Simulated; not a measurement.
**The molybdenum atom (septet): from Hartree-Fock to the top rungs, def2-TZVPP**

Aim: climb from Hartree-Fock through coupled cluster and multireference methods for the molybdenum atom (septet) at one geometry and basis, and see what each rung misses.

Method: def2-TZVPP, core rule «outside noble gas», up to 4 orbitals frozen; program: unnamed code, Gaussian basis.

The runs, in order: UHF; CCSD(T) on ROHF; CCSD(T) on UHF; CISD; CCSDT(Q) on ROHF; CCSDT(Q) on UHF; CASSCF and MRCISD+Q, 6 electrons in 6 orbitals; CASSCF and MRCISD+Q(relaxed), 6 electrons in 6 orbitals; CASSCF and NEVPT4(SD), 6 electrons in 6 orbitals; CASSCF and NEVPT2, 6 electrons in 6 orbitals; Full CI in the symmetry of the determinant.

1 further run of the same task is left out (it didn't finish).

## 1. The atom

A free atom, in its lowest state of this spin that the program finds. No spin-orbit coupling is included. Elements past krypton take def2 core potentials.

1 atom, charge 0, spin multiplicity 7.

In the tables R marks a restricted open-shell determinant and U an unrestricted one; 'valence' is the active space of 6 electrons in 6 orbitals; energies count from the table's Hartree-Fock row.

## 2. UHF

The input, in.yaml:

```yaml
crystal:
  periodic: [false, false, false]
  atoms:
    - {symbol: Mo, position_ang: [0.000000, 0.000000, 0.000000]}
basis:
  gaussian: {orbitals: def2-TZVPP}
magnetization: {spin_polarized: true, initial_magnetization: 6}
hamiltonian: {xc: hf}
output: {orbitals: {seedname: orbitals}}
```

The run is started by

```bash
dft run in.yaml --threads 1 --pin off --events-out ev --progress --plain --max-ram 2393MiB
```

Standard output:

```text
Functional definition: HF
  name "HF"
  cite "Fock, Z. Phys. 61, 126 (1930) doi:10.1007/BF01340294"
  parent pbe
  exchange = exact_x
  correlation = 0
449 factors; their error is unknown
mean field evaluation 1: about -1837.5831 eV, gradient 1.3e1 eV
mean field evaluation 2: about -1838.1444 eV, gradient 5.1e0 eV
mean field evaluation 4: about -1838.2489 eV, gradient 1.3e-1 eV
mean field evaluation 8: about -1838.5809 eV, gradient 1.1e-1 eV
mean field evaluation 16: about -1838.5811 eV, gradient 5.1e-5 eV
mean field -1838.58110509 eV, -67.5666093769 hartree, gradient 5.1e-5 eV, S^2 12.002774; 0 other end points of the search recorded, 0 dependent functions left out
reference -1838.58110509 eV, -67.5666093769 hartree; 10, 4 occupied and 46, 52 virtual orbitals, 449 factors
Total energy: -1838.58110509 eV, -67.5666093769 hartree
```

It took 0.15 s on 1 thread of Intel Xeon 6975P-C, shared host.

From the report: ⟨S²⟩ of the determinant 12.003 (pure septet: 12.00).

## 3. CCSD(T) on ROHF

The input, in.yaml:

```yaml
crystal:
  periodic: [false, false, false]
  atoms:
    - {symbol: Mo, position_ang: [0.000000, 0.000000, 0.000000]}
basis:
  gaussian: {orbitals: def2-TZVPP}
magnetization: {spin_polarized: false, initial_magnetization: 6}
correlation: {method: ccsd_t, electrons: outside_noble_gas}
```

Launched as before.

Standard output:

```text
Functional definition: HF
  name "HF"
  cite "Fock, Z. Phys. 61, 126 (1930) doi:10.1007/BF01340294"
  parent pbe
  exchange = exact_x
  correlation = 0
376 factors; integrals over basis functions are off by at most 1.9e-4 eV
mean field evaluation 1: about -1838.2615 eV, gradient 1.0e1 eV
mean field evaluation 2: about -1838.2615 eV, gradient 1.0e1 eV
mean field evaluation 4: about -1838.5076 eV, gradient 9.1e-1 eV
mean field evaluation 8: about -1838.5097 eV, gradient 1.1e-3 eV
mean field evaluation 16: about -1838.5097 eV, gradient 8.2e-6 eV
mean field evaluation 32: about -1835.6094 eV, gradient 2.1e-1 eV
mean field -1838.50965027 eV, -67.5639834609 hartree, gradient 8.2e-6 eV, S^2 12.000000; 1 other end points of the search recorded, 0 dependent functions left out
determinant -1838.50965027 eV, -67.5639834609 hartree, with singles and doubles -1840.85033378 eV, -67.6500019931 hartree
determinant -1835.61039278 eV, -67.4574377132 hartree, with singles and doubles -1837.56664505 eV, -67.5293286583 hartree
4 core orbitals not correlated: weight in the atoms' cores, before any rotation towards them, 1.000 or more for the frozen orbitals, at most 0.000 for the correlated occupied ones
reference -1838.50965027 eV, -67.5639834609 hartree; 6, 0 occupied and 46, 52 virtual orbitals, 376 factors
second order -2.10513102 eV of doubles, -0.00000138 eV of singles
cycle   1  -2.31700685 eV  change   -2.1e-1 eV  update   1.1e-2
cycle   2  -2.31905004 eV  change   -2.0e-3 eV  update   3.2e-3
cycle   3  -2.32007659 eV  change   -1.0e-3 eV  update   8.6e-4
cycle   4  -2.32025097 eV  change   -1.7e-4 eV  update   1.8e-4
cycle   5  -2.32023369 eV  change    1.7e-5 eV  update   2.0e-5
cycle   6  -2.32023668 eV  change   -3.0e-6 eV  update   3.8e-6
perturbative correction -0.05771907 eV, -0.0021211368 hartree
Total energy: -1840.88760602 eV, -67.6513717228 hartree
```

Run time: 0.72 s. Hardware: 1 thread of Intel Xeon 6975P-C, shared host.

From the report: correlation -2.3780 eV; T1 0.009; largest double amplitude 0.03.

## 4. CCSD(T) on UHF

The input, in.yaml:

```yaml
crystal:
  periodic: [false, false, false]
  atoms:
    - {symbol: Mo, position_ang: [0.000000, 0.000000, 0.000000]}
basis:
  gaussian: {orbitals: def2-TZVPP}
magnetization: {spin_polarized: true, initial_magnetization: 6}
correlation: {method: ccsd_t, electrons: outside_noble_gas}
```

Launched as before.

Standard output:

```text
Functional definition: HF
  name "HF"
  cite "Fock, Z. Phys. 61, 126 (1930) doi:10.1007/BF01340294"
  parent pbe
  exchange = exact_x
  correlation = 0
376 factors; integrals over basis functions are off by at most 1.9e-4 eV
mean field evaluation 1: about -1837.9015 eV, gradient 1.3e1 eV
mean field evaluation 2: about -1837.9031 eV, gradient 1.3e1 eV
mean field evaluation 4: about -1838.5732 eV, gradient 5.2e-1 eV
mean field evaluation 8: about -1838.5813 eV, gradient 1.0e-3 eV
mean field evaluation 16: about -1838.5813 eV, gradient 9.1e-6 eV
mean field evaluation 32: about -1835.7016 eV, gradient 1.0e-1 eV
mean field -1838.58129566 eV, -67.5666163803 hartree, gradient 9.1e-6 eV, S^2 12.002774; 1 other end points of the search recorded, 0 dependent functions left out
determinant -1838.58129566 eV, -67.5666163803 hartree, with singles and doubles -1840.91745242 eV, -67.6524685579 hartree
determinant -1835.70206086 eV, -67.4608064531 hartree, with singles and doubles -1837.60584619 eV, -67.5307692737 hartree
4 core orbitals not correlated: weight in the atoms' cores, before any rotation towards them, 1.000 or more for the frozen orbitals, at most 0.000 for the correlated occupied ones
reference -1838.58129566 eV, -67.5666163803 hartree; 6, 0 occupied and 46, 52 virtual orbitals, 376 factors
second order -2.09943077 eV of doubles, -0.00000000 eV of singles
cycle   1  -2.31118497 eV  change   -2.3e-1 eV  update   1.1e-2
cycle   2  -2.31285539 eV  change   -1.7e-3 eV  update   3.1e-3
cycle   3  -2.31380880 eV  change   -9.5e-4 eV  update   8.3e-4
cycle   4  -2.31396825 eV  change   -1.6e-4 eV  update   1.8e-4
cycle   5  -2.31394822 eV  change    2.0e-5 eV  update   2.7e-5
cycle   6  -2.31395101 eV  change   -2.8e-6 eV  update   7.8e-6
cycle   7  -2.31395096 eV  change    4.4e-8 eV  update   1.7e-6
perturbative correction -0.05728239 eV, -0.0021050890 hartree
Total energy: -1840.95252901 eV, -67.6537575988 hartree
```

It took 0.69 s on 1 thread of Intel Xeon 6975P-C, shared host.

From the report: ⟨S²⟩ of the determinant 12.003 (pure septet: 12.00); correlation -2.3712 eV; T1 0.010; largest double amplitude 0.03.

## 5. CISD

The input, in.yaml:

```yaml
crystal:
  periodic: [false, false, false]
  atoms:
    - {symbol: Mo, position_ang: [0.000000, 0.000000, 0.000000]}
basis:
  gaussian: {orbitals: def2-TZVPP}
magnetization: {spin_polarized: false, initial_magnetization: 6}
correlation: {active_space: {ras: {orbitals: [0, 6, 46], electrons: 6, max_holes: 2, max_particles: 2}, fixed_orbitals: true}}
```

The command is unchanged.

Standard output:

```text
Functional definition: HF
  name "HF"
  cite "Fock, Z. Phys. 61, 126 (1930) doi:10.1007/BF01340294"
  parent pbe
  exchange = exact_x
  correlation = 0
376 factors; integrals over basis functions are off by at most 1.9e-4 eV
mean field evaluation 1: about -1838.2615 eV, gradient 1.0e1 eV
mean field evaluation 2: about -1838.2615 eV, gradient 1.0e1 eV
mean field evaluation 4: about -1838.5076 eV, gradient 9.1e-1 eV
mean field evaluation 8: about -1838.5097 eV, gradient 1.1e-3 eV
mean field -1838.50965027 eV, -67.5639834609 hartree, gradient 8.2e-6 eV, S^2 12.000000; 0 other end points of the search recorded, 0 dependent functions left out
reference -1838.50965027 eV, -67.5639834609 hartree; 10, 4 occupied and 46, 52 virtual orbitals, 376 factors
state -1840.78030025 eV, -67.6474283086 hartree
Total energy: -1840.78030025 eV, -67.6474283086 hartree
```

Wall time 0.96 s (1 thread of Intel Xeon 6975P-C, shared host).

From the report: 1,933 determinants.

## 6. CCSDT(Q) on ROHF

The input, in.yaml:

```yaml
crystal:
  periodic: [false, false, false]
  atoms:
    - {symbol: Mo, position_ang: [0.000000, 0.000000, 0.000000]}
basis:
  gaussian: {orbitals: def2-TZVPP}
magnetization: {spin_polarized: false, initial_magnetization: 6}
correlation: {method: ccsdt_q, electrons: outside_noble_gas}
```

Same command.

Standard output:

```text
Functional definition: HF
  name "HF"
  cite "Fock, Z. Phys. 61, 126 (1930) doi:10.1007/BF01340294"
  parent pbe
  exchange = exact_x
  correlation = 0
584 factors; integrals over basis functions are off by at most 1.9e-8 eV
mean field evaluation 1: about -1838.2615 eV, gradient 1.0e1 eV
mean field evaluation 2: about -1838.2615 eV, gradient 1.0e1 eV
mean field evaluation 4: about -1838.5076 eV, gradient 9.1e-1 eV
mean field evaluation 8: about -1838.5097 eV, gradient 1.1e-3 eV
mean field evaluation 16: about -1838.5097 eV, gradient 8.2e-6 eV
mean field evaluation 32: about -1835.6095 eV, gradient 2.0e-1 eV
mean field -1838.50965018 eV, -67.5639834575 hartree, gradient 8.2e-6 eV, S^2 12.000000; 1 other end points of the search recorded, 0 dependent functions left out
mean field evaluation 64: about -1838.5800 eV, gradient 1.3e-1 eV
determinant -1838.50965018 eV, -67.5639834575 hartree, with singles and doubles -1840.85033170 eV, -67.6500019166 hartree
determinant -1835.61040075 eV, -67.4574380062 hartree, with singles and doubles -1837.56665301 eV, -67.5293289508 hartree
4 core orbitals not correlated: weight in the atoms' cores, before any rotation towards them, 1.000 or more for the frozen orbitals, at most 0.000 for the correlated occupied ones
reference -1838.50965018 eV, -67.5639834575 hartree; 6, 0 occupied and 46, 52 virtual orbitals, 584 factors
second order -2.10512896 eV of doubles, -0.00000138 eV of singles
cycle   1  -2.28657154 eV  change   -1.8e-1 eV  update   3.4e-2
cycle   2  -2.40126788 eV  change   -1.1e-1 eV  update   1.4e-2
cycle   3  -2.38728172 eV  change    1.4e-2 eV  update   3.6e-3
cycle   4  -2.38421633 eV  change    3.1e-3 eV  update   1.5e-3
cycle   5  -2.38511003 eV  change   -8.9e-4 eV  update   3.6e-4
cycle   6  -2.38531926 eV  change   -2.1e-4 eV  update   1.1e-4
cycle   7  -2.38536712 eV  change   -4.8e-5 eV  update   2.4e-5
cycle   8  -2.38538512 eV  change   -1.8e-5 eV  update   6.9e-6
cycle   9  -2.38538865 eV  change   -3.5e-6 eV  update   1.5e-6
cycle  10  -2.38538799 eV  change    6.6e-7 eV  update   2.6e-7
perturbative correction -0.00094551 eV, -0.0000347468 hartree
Total energy: -1840.89598368 eV, -67.6516795961 hartree
```

Wall time 4.4 s (1 thread of Intel Xeon 6975P-C, shared host); peak memory 0.26 GiB.

From the report: correlation -2.3863 eV; T1 0.009; largest double amplitude 0.04.

## 7. CCSDT(Q) on UHF

The input, in.yaml:

```yaml
crystal:
  periodic: [false, false, false]
  atoms:
    - {symbol: Mo, position_ang: [0.000000, 0.000000, 0.000000]}
basis:
  gaussian: {orbitals: def2-TZVPP}
magnetization: {spin_polarized: true, initial_magnetization: 6}
correlation: {method: ccsdt_q, electrons: outside_noble_gas}
```

Same command.

Standard output:

```text
Functional definition: HF
  name "HF"
  cite "Fock, Z. Phys. 61, 126 (1930) doi:10.1007/BF01340294"
  parent pbe
  exchange = exact_x
  correlation = 0
584 factors; integrals over basis functions are off by at most 1.9e-8 eV
mean field evaluation 1: about -1837.9015 eV, gradient 1.3e1 eV
mean field evaluation 2: about -1837.9031 eV, gradient 1.3e1 eV
mean field evaluation 4: about -1838.5732 eV, gradient 5.2e-1 eV
mean field evaluation 8: about -1838.5813 eV, gradient 9.9e-4 eV
mean field evaluation 16: about -1838.5813 eV, gradient 9.0e-6 eV
mean field evaluation 32: about -1835.7017 eV, gradient 9.9e-2 eV
mean field -1838.58129591 eV, -67.5666163895 hartree, gradient 9.0e-6 eV, S^2 12.002774; 1 other end points of the search recorded, 0 dependent functions left out
determinant -1838.58129591 eV, -67.5666163895 hartree, with singles and doubles -1840.91745047 eV, -67.6524684860 hartree
determinant -1835.70206883 eV, -67.4608067458 hartree, with singles and doubles -1837.60567458 eV, -67.5307629668 hartree
4 core orbitals not correlated: weight in the atoms' cores, before any rotation towards them, 1.000 or more for the frozen orbitals, at most 0.000 for the correlated occupied ones
reference -1838.58129591 eV, -67.5666163895 hartree; 6, 0 occupied and 46, 52 virtual orbitals, 584 factors
second order -2.09942863 eV of doubles, -0.00000000 eV of singles
cycle   1  -2.28031072 eV  change   -1.8e-1 eV  update   3.4e-2
cycle   2  -2.39405191 eV  change   -1.1e-1 eV  update   1.4e-2
cycle   3  -2.38039613 eV  change    1.4e-2 eV  update   3.6e-3
cycle   4  -2.37740150 eV  change    3.0e-3 eV  update   1.5e-3
cycle   5  -2.37828452 eV  change   -8.8e-4 eV  update   3.6e-4
cycle   6  -2.37849609 eV  change   -2.1e-4 eV  update   1.1e-4
cycle   7  -2.37854431 eV  change   -4.8e-5 eV  update   2.3e-5
cycle   8  -2.37856109 eV  change   -1.7e-5 eV  update   6.7e-6
cycle   9  -2.37856458 eV  change   -3.5e-6 eV  update   1.4e-6
cycle  10  -2.37856395 eV  change    6.4e-7 eV  update   2.6e-7
perturbative correction -0.00093029 eV, -0.0000341876 hartree
Total energy: -1840.96079015 eV, -67.6540611898 hartree
```

Run time: 4.2 s. Hardware: 1 thread of Intel Xeon 6975P-C, shared host; peak memory 0.25 GiB.

From the report: ⟨S²⟩ of the determinant 12.003 (pure septet: 12.00); correlation -2.3795 eV; T1 0.010; largest double amplitude 0.03.

(Part 1 of 2 ends here.)
